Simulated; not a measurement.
CsAuF3: convergence with k mesh

Input of the first run (k mesh 2 × 2 × 2); the others differ in this setting and in those tied to it:

The input input.yaml:

```yaml
crystal:
  lattice:
    - [4.567677, 0.0, 0.0]
    - [0.0, 4.567677, 0.0]
    - [0.0, 0.0, 4.567677]
  atoms:
    - { symbol: Au, position: [0.0, 0.0, 0.0] }
    - { symbol: Cs, position: [0.5, 0.5, 0.5] }
    - { symbol: F, position: [0.0, 0.5, 0.0] }
    - { symbol: F, position: [0.5, 0.0, 0.0] }
    - { symbol: F, position: [0.0, 0.0, 0.5] }
hamiltonian:
  xc: r2scan
  pseudopotentials: { kind: nc, accuracy: standard }
kpoints:
  mp_grid: { grid: [2, 2, 2] }
scf:
  occupations: { method: fermi_dirac, width: 0.05 }
output:
  forces: true
  stress: true
  eigenvalues: true
```

Potentials or basis: PseudoDojo standard (PBE files).

Run with:

```console
$ dft run input.yaml --threads 2 --pin off --max-ram 5632MiB --backend cpu --events-out ev --progress --plain --runs-dir out
```

The cell comes from a database or a generator and needn't be the stable form of this composition.

Hardware: 2 threads of Arm Neoverse V1 (shared host).

```
      k mesh  energy less the tightest run, at zero smearing (meV/atom)  pressure (GPa)  SCF cycles  CPU time (s)  peak memory (GiB)
   2 × 2 × 2                                                     -93.37           -4.80           9            13               0.88
   3 × 3 × 3                                                      48.02           -3.14          10            12               0.88
   4 × 4 × 4                                                      10.77           -3.69           8            19               0.94
   5 × 5 × 5                                                      -2.81           -3.85           9            20               0.94
   7 × 7 × 7                                                       1.74           -3.80           8            32               0.98
   8 × 8 × 8                                                       1.13           -3.80           8            59                1.1
10 × 10 × 10                                                       0.00           -3.82           8            84                1.1
```

Against the tightest run, the pressure stays within 0.1 GPa from 5 × 5 × 5 on. Not settled before the last step: the energy (to 1 meV/atom). Meshes of other sizes hit other points, so gaps and Fermi surfaces needn't settle smoothly. The tightest run that finished is the yardstick and may itself not be fully converged.

Caveat, for the tightest run too: the meta-GGA runs on potentials made for a GGA; the potentials were made for another functional, which shifts forces and pressure; an odd number of electrons without spin polarisation forces a metal; a magnetic or distorted state may lie lower. Spin-orbit coupling is left out, which matters for the levels of Au, Cs.
